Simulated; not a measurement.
**Li4TiTe3O12 with one Li vacancy: molecular dynamics**

The plan is to see whether any ions leave their sites. Runs: 200 steps of 1 fs under a Langevin thermostat at 1200 K; 290 steps of 1 fs under a Langevin thermostat at 1560 K. Host space group P2.

Program: an electronic-structure code. Level of theory: DFT PBE+D3(BJ), plane waves, PAW, scalar-relativistic, no spin polarisation. These are calculated values, not measurements.

## (1) The structure to begin with

The cell holds 39 atoms (Li7O24Te6Ti2): a = 10.448 Å, b = 7.169 Å, c = 10.372 Å, α = 70.43°, β = 43.12°, γ = 69.29°.

The coordinates stand in the first input below.

## (2) Run 1

200 steps of 1 fs under a Langevin thermostat at 1200 K.

input.yaml reads:

```yaml
accuracy: low
crystal:
  lattice:
    - [-0.345429, 8.993963, 5.3056]
    - [4.821457, 0.0, 5.3056]
    - [5.166886, 8.993963, 0.0]
  atoms:
    - { symbol: Li, position: [0.1520335, 0.8479665, 0.1520335] }
    - { symbol: Li, position: [0.8159385, 0.1840615, 0.3159385] }
    - { symbol: Li, position: [0.59824, 0.90176, 0.09824] }
    - { symbol: Li, position: [0.414484, 0.085516, 0.414484] }
    - { symbol: Ti, position: [0.4475925, 0.5524075, 0.4475925] }
    - { symbol: Te, position: [0.0492705, 0.9507295, 0.5492705] }
    - { symbol: Te, position: [0.2895905, 0.2104095, 0.7895905] }
    - { symbol: Te, position: [0.198129, 0.301871, 0.198129] }
    - { symbol: O, position: [0.3101235, 0.8266235, 0.4390015] }
    - { symbol: O, position: [0.1513875, 0.9959775, 0.2877285] }
    - { symbol: O, position: [0.0248315, 0.1751355, 0.0338315] }
    - { symbol: O, position: [0.1043465, 0.2282805, 0.4742295] }
    - { symbol: O, position: [0.211525, 0.1034, 0.700165] }
    - { symbol: O, position: [0.8777085, 0.4338185, 0.3493045] }
    - { symbol: O, position: [0.3493045, 0.3391685, 0.8777085] }
    - { symbol: O, position: [0.700165, 0.98491, 0.211525] }
    - { symbol: O, position: [0.4742295, 0.1931435, 0.1043465] }
    - { symbol: O, position: [0.0338315, 0.7662015, 0.0248315] }
    - { symbol: O, position: [0.2877285, 0.5649065, 0.1513875] }
    - { symbol: O, position: [0.4390015, 0.4242515, 0.3101235] }
    - { symbol: Li, position: [0.6520335, 0.3479665, 0.6520335] }
    - { symbol: Li, position: [0.3159385, 0.6840615, 0.8159385] }
    - { symbol: Li, position: [0.09824, 0.40176, 0.59824] }
    - { symbol: Ti, position: [0.9475925, 0.0524075, 0.9475925] }
    - { symbol: Te, position: [0.5492705, 0.4507295, 0.0492705] }
    - { symbol: Te, position: [0.7895905, 0.7104095, 0.2895905] }
    - { symbol: Te, position: [0.698129, 0.801871, 0.698129] }
    - { symbol: O, position: [0.8101235, 0.3266235, 0.9390015] }
    - { symbol: O, position: [0.6513875, 0.4959775, 0.7877285] }
    - { symbol: O, position: [0.5248315, 0.6751355, 0.5338315] }
    - { symbol: O, position: [0.6043465, 0.7282805, 0.9742295] }
    - { symbol: O, position: [0.711525, 0.6034, 0.200165] }
    - { symbol: O, position: [0.3777085, 0.9338185, 0.8493045] }
    - { symbol: O, position: [0.8493045, 0.8391685, 0.3777085] }
    - { symbol: O, position: [0.200165, 0.48491, 0.711525] }
    - { symbol: O, position: [0.9742295, 0.6931435, 0.6043465] }
    - { symbol: O, position: [0.5338315, 0.2662015, 0.5248315] }
    - { symbol: O, position: [0.7877285, 0.0649065, 0.6513875] }
    - { symbol: O, position: [0.9390015, 0.9242515, 0.8101235] }
basis:
  ecutwfc: 150.0
kpoints:
  mp_grid: { grid: [1, 2, 1] }
hamiltonian:
  xc: pbe
  dispersion: d3bj
scf:
  occupations: { method: fermi_dirac, width: 0.05 }
  lower_state_search: "off"
  max_iter: 88
md:
  timestep: 1
  n_steps: 200
  ensemble: nvt_langevin
  temperature: 1200.0
  initial_velocities: maxwell_boltzmann
  seed: 415620
  friction: 0.01
```

On the command line:

```console
dft run input.yaml --threads 2 --pin off --max-ram 5120MiB --backend cpu --events-out ev --progress --plain --runs-dir out
```

Log, cut to the lines that bear on the results:

```text
Warning: md: disabling space-group detection — thermal motion breaks the input geometry's symmetry, so no spatial operation reduces the k-mesh or symmetrises the density; time reversal is kept, so that k and −k are solved as one point where they differ and the mesh holds both, and exact [...]
Warning: basis.ecutwfc = 150 eV is below the records' recommended 420 eV, and the density's cutoff is lower with it unless basis.ecutrho_ratio is high enough to keep the records' density cutoff: compare with a run at a higher cutoff
Warning: RAYON_NUM_THREADS=2 ignored (pool sized by the plan → 2); use --threads N
[...]
Pseudopotentials: kind: paw
Pseudopotential: Li, paw, valence charge 3, recommended cutoff 420 eV (normal), Li.paw
Pseudopotential: Ti, paw, valence charge 12, recommended cutoff 420 eV (normal), Ti.paw
Pseudopotential: Te, paw, valence charge 16, recommended cutoff 420 eV (normal), Te.paw
Pseudopotential: O, paw, valence charge 6, recommended cutoff 420 eV (normal), O.paw
Functional definition: PBE
[...]
Crystal: 39 atoms, lattice volume = 493.111 Å³
Basis set: ecut = 150 eV, 2073 PW (Γ), exchange–correlation on 90×60×90 points (8 copies of the dense FFT grid, shifted against one another)
Bands: 182, of which v1, the nominal top of the filled ones, is band 143 counted from 1 (142 counted from 0)
Symmetry: 1 space group operations
k-points: 2
[...]
SCF iter   1: F=—  HF=-61238.997775 eV  |F-HF|=—  |Δ(HF+E_count)|=         —  Δρ=3.22e-1  dr2=2.59e2  ethr=1.77e-3  ⟨swp⟩=5.0  Hψ=1401  notcnv=0  defer=42
[...]
md step     0: t =     0.00 fs  T =  1169.2 K  F+E_penalty+E_count = -61095.07327918 eV  E_kin = 5.894256 eV  (15 SCF iters)
[...]
md step     5: t =     5.00 fs  T =  1853.3 K  F+E_penalty+E_count = -61098.38346673 eV  E_kin = 9.342637 eV  (8 SCF iters)
[...]
md step    10: t =    10.00 fs  T =  2825.8 K  F+E_penalty+E_count = -61103.75584855 eV  E_kin = 14.245335 eV  (12 SCF iters, 3 dispersion substeps)
[...]
md step    15: t =    15.00 fs  T =  2265.6 K  F+E_penalty+E_count = -61100.86628867 eV  E_kin = 11.421442 eV  (10 SCF iters, 3 dispersion substeps)
[...]
md step    20: t =    20.00 fs  T =  1805.4 K  F+E_penalty+E_count = -61098.97171449 eV  E_kin = 9.101231 eV  (13 SCF iters, 3 dispersion substeps)
md step    21: t =    21.00 fs  T =  1918.8 K  F+E_penalty+E_count = -61099.82162795 eV  E_kin = 9.673010 eV  (9 SCF iters, 3 dispersion substeps)
```

## (3) The log goes on: dynamics from the start

The log, continued, cut to the lines that bear on the results:

```text
md step    22: t =    22.00 fs  T =  2119.1 K  F+E_penalty+E_count = -61100.87498959 eV  E_kin = 10.682707 eV  (10 SCF iters, 3 dispersion substeps)
[...]
md step    41: t =    41.00 fs  T =  1264.6 K  F+E_penalty+E_count = -61098.58642427 eV  E_kin = 6.375164 eV  (9 SCF iters, 3 dispersion substeps)
[...]
md step    60: t =    60.00 fs  T =  1591.2 K  F+E_penalty+E_count = -61101.07505700 eV  E_kin = 8.021223 eV  (15 SCF iters, 3 dispersion substeps)
[...]
md step    79: t =    79.00 fs  T =  1773.1 K  F+E_penalty+E_count = -61102.30733546 eV  E_kin = 8.938211 eV  (10 SCF iters, 3 dispersion substeps)
[...]
md step    97: t =    97.00 fs  T =  1542.9 K  F+E_penalty+E_count = -61102.67037181 eV  E_kin = 7.777939 eV  (10 SCF iters, 3 dispersion substeps)
[...]
md step    98: t =    98.00 fs  T =  1557.0 K  F+E_penalty+E_count = -61102.74801552 eV  E_kin = 7.849074 eV  (11 SCF iters, 3 dispersion substeps)
[...]
--- Forces (eV/Å), atoms counted from 1 ---
  atom   1  Li     0.62374148    -0.50069792    -1.24013450
  atom   2  Li     0.21475909     0.40103263    -0.22603923
  atom   3  Li    -0.23365312     0.04241222     0.09489074
  atom   4  Li     0.04683974     0.29013987    -0.05570306
  atom   5  Ti    -2.17423010     1.82294042     2.94880794
  atom   6  Te     2.06567302    -2.82351173    -1.38437022
  atom   7  Te     0.03329017    -1.63528753    -1.07425637
  atom   8  Te    -1.23504865     1.66553617     0.74891356
[...]
--- MD trajectory: 200 steps, t = 0.0 → 200.0 fs ---
  final state: T = 1269.1 K   F+E_penalty+E_count = -61105.98248868 eV   E_kin = 6.397798 eV
```

Wall time 6.6 min (2 threads of Arm Neoverse V2, shared host); peak memory 0.51 GiB.

## (4) Frames and traces

The trajectory, every 15 steps (energies from step 0); msd is the mean square displacement from the start, the centre of mass held:

| time (fs) | T (K) | potential energy change (meV/atom) | msd Li (Å²) | msd O (Å²) | msd Te (Å²) | msd Ti (Å²) |
| --- | --- | --- | --- | --- | --- | --- |
| 0.0 | 1169 | 0.0 | 0.000 | 0.000 | 0.000 | 0.000 |
| 15.0 | 2266 | -148.5 | 0.060 | 0.083 | 0.003 | 0.015 |
| 30.0 | 2460 | -205.0 | 0.163 | 0.089 | 0.012 | 0.040 |
| 45.0 | 1382 | -112.8 | 0.280 | 0.094 | 0.016 | 0.047 |
| 60.0 | 1591 | -153.9 | 0.261 | 0.139 | 0.018 | 0.013 |
| 75.0 | 1861 | -199.8 | 0.165 | 0.121 | 0.026 | 0.018 |
| 90.0 | 1526 | -183.0 | 0.244 | 0.142 | 0.047 | 0.045 |
| 105.0 | 1529 | -203.7 | 0.356 | 0.164 | 0.055 | 0.068 |
| 120.0 | 1573 | -213.2 | 0.343 | 0.171 | 0.053 | 0.025 |
| 135.0 | 1662 | -207.5 | 0.431 | 0.169 | 0.066 | 0.032 |
| 150.0 | 1291 | -200.2 | 0.447 | 0.177 | 0.076 | 0.043 |
| 165.0 | 1363 | -244.8 | 0.485 | 0.174 | 0.076 | 0.034 |
| 180.0 | 1411 | -261.6 | 0.506 | 0.172 | 0.083 | 0.041 |
| 195.0 | 1278 | -270.9 | 0.474 | 0.160 | 0.085 | 0.040 |
| 200.0 | 1269 | -279.7 | 0.447 | 0.155 | 0.080 | 0.037 |

time (fs), T (K) and a bar:
```
      0.0       1169 
      9.0       2746 ##############################
     17.0       1850 #############
     26.0       2756 ##############################
     35.0       1457 #####
     43.0       1339 ###
     52.0       1776 ###########
     61.0       1642 #########
     70.0       2192 ###################
     78.0       1816 ############
     87.0       1539 #######
     96.0       1597 ########
    104.0       1497 ######
    113.0       1751 ###########
    122.0       1591 ########
    130.0       1459 #####
    139.0       1732 ###########
    148.0       1325 ###
    157.0       1654 #########
    165.0       1363 ####
    174.0       1363 ####
    183.0       1293 ##
    191.0       1272 ##
    200.0       1269 ##
```

Pair distribution over the second half of the run:

| r (Å) | g O–O | g Li–O | g Te–O |
| --- | --- | --- | --- |
| 0.68 | 0.00 | 0.00 | 0.00 |
| 0.84 | 0.00 | 0.00 | 0.00 |
| 1.00 | 0.00 | 0.00 | 0.00 |
| 1.16 | 0.00 | 0.00 | 0.00 |
| 1.32 | 0.00 | 0.00 | 0.00 |
| 1.48 | 0.00 | 0.00 | 0.00 |
| 1.64 | 0.00 | 0.08 | 1.60 |
| 1.80 | 0.00 | 0.83 | 6.74 |
| 1.96 | 0.00 | 2.55 | 3.05 |
| 2.12 | 0.01 | 3.15 | 0.34 |
| 2.28 | 0.19 | 2.33 | 0.63 |
| 2.44 | 1.24 | 1.29 | 1.46 |
| 2.60 | 2.19 | 0.56 | 0.95 |
| 2.76 | 1.55 | 0.57 | 0.28 |
| 2.92 | 1.73 | 0.47 | 0.17 |
| 3.08 | 1.80 | 0.62 | 0.15 |
| 3.24 | 1.79 | 0.64 | 0.16 |

First peaks of g(r) (not always the tallest), and, where a minimum follows, the mean number of second-named atoms round a first-named one up to the next minimum:

| pair | peak (Å) | height | minimum (Å) | neighbours |
| --- | --- | --- | --- | --- |
| O–O | 2.60 | 2.2 | - | - |
| Li–O | 2.12 | 3.1 | 2.92 | 5.7 |
| Te–O | 1.80 | 6.7 | 2.20 | 3.9 |

Maxima of the velocity power spectrum (cm⁻¹, relative height; resolution about 330 cm⁻¹): 330 (100), 710 (77).

## (5) Frames from the trajectory

Extended XYZ, with forces in eV/Å:

```xyz
39
Lattice="-0.345 8.994 5.306 4.821 0.000 5.306 5.167 8.994 0.000" Properties=species:S:1:pos:R:3:forces:R:3 pbc="T T T" time_fs=100.0 T=1501 dE=-7.6751
Li    4.798    2.629    5.815    0.408    0.334   -0.900
Li    2.573    9.582    5.627   -1.864    1.110   -0.460
Li    3.795    6.597    8.219   -0.152   -0.217   -1.601
Li    2.604    7.192    2.553   -0.174    0.132    1.395
Ti    4.767    7.865    5.285    0.220    2.343    3.380
Te    7.269    5.287    5.361   -0.648    3.665    0.667
Te    4.948    9.628    2.698    1.728   -0.111    1.145
Te    2.509    3.538    2.775   -3.098    0.474   -6.625
O     6.258    6.700    6.505   -1.041    0.369   -3.348
O     6.051    4.289    6.058   -1.367   -2.445    1.571
O     0.807    0.530    0.878   -0.536    0.333    0.162
O     3.647    5.290    1.308    1.174   -0.960    2.215
O     4.042    8.375    1.956   -1.899   -4.529   -4.484
O     3.782   11.336    6.863    1.433   -3.343   -0.070
O     5.995   10.907    3.430   -0.769    0.201   -0.697
O     5.330    8.202    8.631   -0.034    1.340   -1.833
O     1.492    5.509    3.684   -0.811   -1.709    1.773
O     3.652    0.641    4.096    1.363   -0.356   -1.404
O     3.293    3.463    4.223    2.955   -0.412    5.086
O     3.640    6.497    4.198    1.022   -0.054    0.251
Li    4.930   11.617    5.009   -0.825   -0.160    0.662
Li    6.903   10.068    4.798    1.206   -1.115    1.196
Li    5.037    6.208    2.807    0.184    0.481   -0.894
Ti    4.515   16.901    5.095    3.284    2.802    6.605
Te    2.063    5.189    5.426   -1.093    1.145   -1.217
Te    4.512    9.807    7.840   -1.055   -2.365   -0.187
Te    7.095   12.225    8.345    5.939    2.698   -4.081
O     6.374   15.505    6.042   -4.420    3.977    0.350
O     6.279   12.802    5.861    0.289    0.277    0.701
O     5.634    9.658    6.433    0.822   -0.456   -0.479
O     8.377   14.125    6.718    1.434   -0.447    1.647
O     3.410    8.688    6.976    1.126   -1.956   -0.082
O     8.785   10.795    7.152   -1.649    2.424   -0.077
O     5.760   11.562    9.079   -2.909   -1.541    3.534
O     5.971    8.323    3.528    0.570    1.157    0.839
O     6.026   14.229    9.149   -0.200   -1.365   -2.591
O     3.866    9.650    4.210    2.142   -0.833   -1.086
O     3.318   12.801    4.520   -2.307    0.030   -0.591
O     7.808   15.719    9.886   -0.446   -0.915   -0.472
39
Lattice="-0.345 8.994 5.306 4.821 0.000 5.306 5.167 8.994 0.000" Properties=species:S:1:pos:R:3:forces:R:3 pbc="T T T" time_fs=200.0 T=1269 dE=-10.9092
Li    4.242    3.275    6.041    0.624   -0.501   -1.240
Li    1.867   10.112    5.295    0.215    0.401   -0.226
Li    3.470    6.237    8.109   -0.234    0.042    0.095
Li    2.161    7.222    2.684    0.047    0.290   -0.056
Ti    4.532    7.802    5.165   -2.174    1.823    2.949
Te    7.049    5.418    5.408    2.066   -2.824   -1.384
Te    4.618    9.673    2.647    0.033   -1.635   -1.074
Te    2.457    3.452    2.788   -1.235    1.665    0.749
O     6.186    6.731    6.073   -1.987    2.474    1.157
O     5.851    4.287    6.252    1.035    0.290   -1.315
O     0.782    0.555    1.319   -0.985    0.594    0.092
O     3.359    5.195    1.466    1.045    0.917    0.269
O     3.929    8.105    1.796   -1.641    2.618    4.356
O     3.357   10.907    6.886    0.823   -2.139   -0.396
O     5.604   11.032    3.312   -0.732    1.501    0.811
O     5.406    8.416    8.772    0.597    0.005   -2.818
O     1.169    5.165    3.855   -3.290    1.300   -3.075
O     3.870    0.785    4.044   -2.631    1.004    0.218
O     3.329    3.989    4.247    2.194   -2.455   -1.299
O     3.453    6.441    4.109   -1.158   -1.482   -0.182
Li    4.899   11.477    5.409   -0.912   -0.198   -0.548
Li    6.834   10.125    4.513    1.068   -1.239    0.601
Li    5.129    6.582    2.721   -0.031   -0.198   -0.364
Ti    4.610   17.100    5.323   -0.287    2.586   -3.357
Te    1.740    5.259    5.435   -1.072    0.086    3.159
Te    4.230    9.524    7.720    2.372   -1.459    1.952
Te    7.089   12.179    8.211    3.342    3.100   -1.159
O     5.826   15.672    5.856    1.859   -2.588    1.430
O     5.712   13.107    6.173    2.026    0.620   -0.239
O     5.300    9.505    6.262    0.810    0.607    0.781
O     8.253   13.698    6.499   -0.032    2.227    2.158
O     3.267    8.151    7.206    1.787   -0.221   -3.092
O     8.518   10.758    6.823   -0.399   -1.733    0.178
O     5.869   11.191    8.760   -3.606   -3.661    2.963
O     5.741    8.620    3.608    1.891   -2.450   -0.336
O     6.208   14.286    8.969   -0.465    1.029    1.236
O     3.473    9.477    4.138    1.516   -0.070   -1.600
O     3.270   12.361    4.409   -1.976    1.174   -0.639
O     7.910   15.746   10.084   -0.497   -1.508   -0.750
```

Reading of run 1. Against a set 1200 K the second half averages 1474 K with a spread of 182 K (in equilibrium 39 atoms would scatter by about 157 K, over a far longer run); the potential energy of that half lies 233 meV/atom under the start, so the atoms have moved to lower-lying arrangements, and the energy set free heats the cell. The cutoff lies far under the datasets' advice, so the forces are not those of the functional. The atom that moves most swings out by 1.33 Å (the median distance to the nearest neighbour, bonds to H left out, is 2.00 Å), and none ends a neighbour distance from its start.

## (6) Run 2

290 steps of 1 fs under a Langevin thermostat at 1560 K, starting from the last frame of an earlier run, with new velocities.

input.yaml reads:

```yaml
accuracy: low
crystal:
  lattice:
    - [-0.345429, 8.993963, 5.3056]
    - [4.821457, 0.0, 5.3056]
    - [5.166886, 8.993963, 0.0]
  atoms:
    - { symbol: Li, position: [0.30282084, 0.8358638, 0.06126328] }
    - { symbol: Li, position: [0.8471417, 0.15086571, 0.2771568] }
    - { symbol: Li, position: [0.72409429, 0.80436541, -0.03060024] }
    - { symbol: Li, position: [0.42838007, 0.07752709, 0.37458771] }
    - { symbol: Ti, position: [0.44933967, 0.52408316, 0.41813277] }
    - { symbol: Te, position: [0.09464752, 0.9245998, 0.50776682] }
    - { symbol: Te, position: [0.32361103, 0.17524895, 0.75188705] }
    - { symbol: Te, position: [0.19921017, 0.32619208, 0.18454816] }
    - { symbol: O, position: [0.30963669, 0.83496087, 0.43870058] }
    - { symbol: O, position: [0.22196384, 0.9564367, 0.25467885] }
    - { symbol: O, position: [0.0711059, 0.17747014, -0.00945522] }
    - { symbol: O, position: [0.09271628, 0.18361562, 0.48494121] }
    - { symbol: O, position: [0.22831902, 0.11020807, 0.67280969] }
    - { symbol: O, position: [0.88696031, 0.41085147, 0.32571522] }
    - { symbol: O, position: [0.36227569, 0.2618916, 0.86433593] }
    - { symbol: O, position: [0.7162025, 0.93719177, 0.21954244] }
    - { symbol: O, position: [0.51294286, 0.21354788, 0.06129473] }
    - { symbol: O, position: [0.02474893, 0.73750024, 0.06249121] }
    - { symbol: O, position: [0.27310918, 0.52729941, 0.170439] }
    - { symbol: O, position: [0.38531022, 0.38923497, 0.33080198] }
    - { symbol: Li, position: [0.63960213, 0.37993086, 0.63648855] }
    - { symbol: Li, position: [0.29847567, 0.55218171, 0.82727614] }
    - { symbol: Li, position: [0.10878674, 0.40398729, 0.62304675] }
    - { symbol: Ti, position: [0.97265564, 0.0306746, 0.92866187] }
    - { symbol: Te, position: [0.60191512, 0.42248897, -0.01714785] }
    - { symbol: Te, position: [0.79898524, 0.65600376, 0.25998278] }
    - { symbol: Te, position: [0.71318498, 0.83446959, 0.64098372] }
    - { symbol: O, position: [0.82236307, 0.28130587, 0.92013055] }
    - { symbol: O, position: [0.71876278, 0.44465555, 0.73854101] }
    - { symbol: O, position: [0.56618459, 0.61402293, 0.49057761] }
    - { symbol: O, position: [0.53436832, 0.69060984, 0.98865761] }
    - { symbol: O, position: [0.77074723, 0.58746024, 0.13553148] }
    - { symbol: O, position: [0.37371413, 0.9122024, 0.82236984] }
    - { symbol: O, position: [0.82458114, 0.82652068, 0.41969428] }
    - { symbol: O, position: [0.24088064, 0.4391122, 0.71754393] }
    - { symbol: O, position: [0.98211295, 0.70833927, 0.60624602] }
    - { symbol: O, position: [0.55472143, 0.22521387, 0.49901197] }
    - { symbol: O, position: [0.75841801, 0.07255593, 0.61594609] }
    - { symbol: O, position: [0.99668981, 0.90397828, 0.75406125] }
basis:
  ecutwfc: 420.0
kpoints:
  mp_grid: { grid: [1, 2, 1] }
hamiltonian:
  xc: pbe
  dispersion: d3bj
scf:
  occupations: { method: fermi_dirac, width: 0.05 }
  lower_state_search: "off"
md:
  timestep: 1
  n_steps: 290
  ensemble: nvt_langevin
  temperature: 1560.0
  initial_velocities: maxwell_boltzmann
  seed: 240643
  friction: 0.01
```

On the command line:

```console
dft run input.yaml --threads 2 --pin off --max-ram 5120MiB --backend cpu --events-out ev --progress --plain --runs-dir out
```

Log, cut to the lines that bear on the results:

```text
Warning: md: disabling space-group detection — thermal motion breaks the input geometry's symmetry, so no spatial operation reduces the k-mesh or symmetrises the density; time reversal is kept, so that k and −k are solved as one point where they differ and the mesh holds both, and exact [...]
Warning: RAYON_NUM_THREADS=2 ignored (pool sized by the plan → 2); use --threads N
[...]
[... 6 set-up lines as earlier in the session ...]
[...]
Crystal: 39 atoms, lattice volume = 493.111 Å³
Basis set: ecut = 420 eV, 9637 PW (Γ), exchange–correlation on 144×96×144 points (8 copies of the dense FFT grid, shifted against one another)
Bands: 182, of which v1, the nominal top of the filled ones, is band 143 counted from 1 (142 counted from 0)
[... 1 set-up line as earlier in the session ...]
k-points: 2
[...]
SCF iter   1: F=—  HF=-61925.781771 eV  |F-HF|=—  |Δ(HF+E_count)|=         —  Δρ=7.77e-3  dr2=3.86e-1  ethr=1.77e-3  ⟨swp⟩=5.5  Hψ=1674  notcnv=0  defer=36
[...]
SCF iter  23: F=-61925.715478 eV  HF=-61925.715478 eV  |F-HF|=2.34e-8  |Δ(HF+E_count)|=  6.26e-10  Δρ=2.12e-6  dr2=2.76e-8  ethr=1.37e-11  ⟨swp⟩=3.0  Hψ=944  notcnv=0
[...]
md step     0: t =     0.00 fs  T =  1520.0 K  F+E_penalty+E_count = -61925.71547842 eV  E_kin = 7.662533 eV  (23 SCF iters)
[...]
md step     4: t =     4.00 fs  T =  2014.7 K  F+E_penalty+E_count = -61928.29810840 eV  E_kin = 10.156250 eV  (16 SCF iters)
[...]
md step     8: t =     8.00 fs  T =  2601.6 K  F+E_penalty+E_count = -61931.03335632 eV  E_kin = 13.114847 eV  (11 SCF iters, 3 dispersion substeps)
[...]
md step    12: t =    12.00 fs  T =  2585.8 K  F+E_penalty+E_count = -61931.73020138 eV  E_kin = 13.035312 eV  (11 SCF iters, 3 dispersion substeps)
[...]
md step    16: t =    16.00 fs  T =  2452.0 K  F+E_penalty+E_count = -61930.87915816 eV  E_kin = 12.360804 eV  (9 SCF iters, 3 dispersion substeps)
md step    17: t =    17.00 fs  T =  2437.5 K  F+E_penalty+E_count = -61930.51558293 eV  E_kin = 12.287607 eV  (10 SCF iters, 3 dispersion substeps)
```

[end of part 1 of 2]
